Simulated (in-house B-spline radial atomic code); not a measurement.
# As: ionisation energy by several methods

How far do functionals differ on the ionisation energy of As? Each run solves As and then the next ion ([Ar] 3d10 4s2 4p2).

Method: non-relativistic, several functionals, spin-polarised; spherical all-electron atom at the radial basis limit. Code: in-house B-spline radial atomic code version 1.

**1. Starting point**

```
element       : arsenic (Z = 33)
charge        : 0
electrons     : 33
configuration : [Ar] 3d10 4s2 4p3
nucleus       : point
```

The outer shells:

[Ar] 3d10 4s2 4p3
```
[Ar] core
3d [↑↓][↑↓][↑↓][↑↓][↑↓]
4s [↑↓]
4p [↑ ][↑ ][↑ ]
```

Where spins are not typed, each open shell is filled with up spins first.

**2. revTPSS**

Input settings:

```ini
Z = 33
electrons = 33.0
configuration = [Ar] 3d10 4s2 4p3
hamiltonian = nr
method = revtpss,revtpss
spin_polarised = True
```

**3. OLYP**

Input settings:

```ini
Z = 33
electrons = 33.0
configuration = [Ar] 3d10 4s2 4p3
hamiltonian = nr
method = optx,lyp
spin_polarised = True
```

**4. RPBE**

Input settings:

```ini
Z = 33
electrons = 33.0
configuration = [Ar] 3d10 4s2 4p3
hamiltonian = nr
method = rpbe,pbe
spin_polarised = True
```

**5. r2SCAN**

Input settings:

```ini
Z = 33
electrons = 33.0
configuration = [Ar] 3d10 4s2 4p3
hamiltonian = nr
method = r2scan
spin_polarised = True
```

**6. BP86**

Input settings:

```ini
Z = 33
electrons = 33.0
configuration = [Ar] 3d10 4s2 4p3
hamiltonian = nr
method = b88,p86
spin_polarised = True
```

**7. LDA (PW92)**

Input settings:

```ini
Z = 33
electrons = 33.0
configuration = [Ar] 3d10 4s2 4p3
hamiltonian = nr
method = lda,pw
spin_polarised = True
```

**8. Hartree-Fock**

The settings differ from step 7 so:

```diff
@@ -4,3 +4,3 @@
 hamiltonian = nr
-method = lda,pw
+method = hf
 spin_polarised = True
```

**9. exchange-only LDA**

The settings differ from step 8 so:

```diff
@@ -4,3 +4,3 @@
 hamiltonian = nr
-method = hf
+method = lda,
 spin_polarised = True
```

**Question.** The tabulated ionisation energy is 9.78855 ± 0.00025 eV (measured; NIST Atomic Spectra Database). What does each method give, and which comes nearest?

**Answer**, as computed:

| method | rung | total energy (hartree) | ΔSCF (eV) | −ε highest (eV) | ΔSCF less tabulated (eV) |
| --- | --- | --- | --- | --- | --- |
| LDA (PW92) | LDA | -2232.5731 | 9.974 | 5.989 (4p up) | +0.185 |
| exchange-only LDA | LDA | -2229.6475 | 9.145 | 5.249 (4p up) | -0.643 |
| OLYP | GGA | -2236.5144 | 9.769 | 5.760 (4p up) | -0.020 |
| RPBE | GGA | -2235.7562 | 9.915 | 5.944 (4p up) | +0.127 |
| BP86 | GGA | -2236.1374 | 9.988 | 6.005 (4p up) | +0.200 |
| revTPSS | meta-GGA | -2235.2547 | 10.061 | 6.088 (4p up) | +0.273 |
| r2SCAN | meta-GGA | -2235.8538 | 10.305 | 6.342 (4p up) | +0.516 |
| Hartree-Fock | Hartree-Fock | -2234.2399 | 9.548 | 10.073 (4p up) | -0.240 |

**Reading.** The tabulated ionisation energy is 9.78855 ± 0.00025 eV (measured; NIST Atomic Spectra Database). OLYP comes nearest (-0.020 eV) and exchange-only LDA is farthest (-0.643 eV, 6.6 %). Mean absolute error by rung (exchange-only levels left out): LDA 0.19 eV, GGA 0.12 eV, meta-GGA 0.39 eV, Hartree-Fock 0.24 eV. These runs lack relativity altogether, which can outweigh the gaps between the methods, so the nearest may be so by luck. These runs leave out relativity, which matters at this nuclear charge. Open shells are averaged (over orientations, and over spins where the run is restricted), while tables refer to the lowest levels. For the semilocal functionals minus the highest level recovers only 57 to 62 % of their own ΔSCF value, a mark of self-interaction.

**Sources of the measured values.**

From NIST Atomic Spectra Database: ionisation energy of As 9.78855 eV.

Timing: 8 timed runs behind this took 0.14 to 0.29 s of wall time each (median 0.17 s), on one thread (processor not recorded).
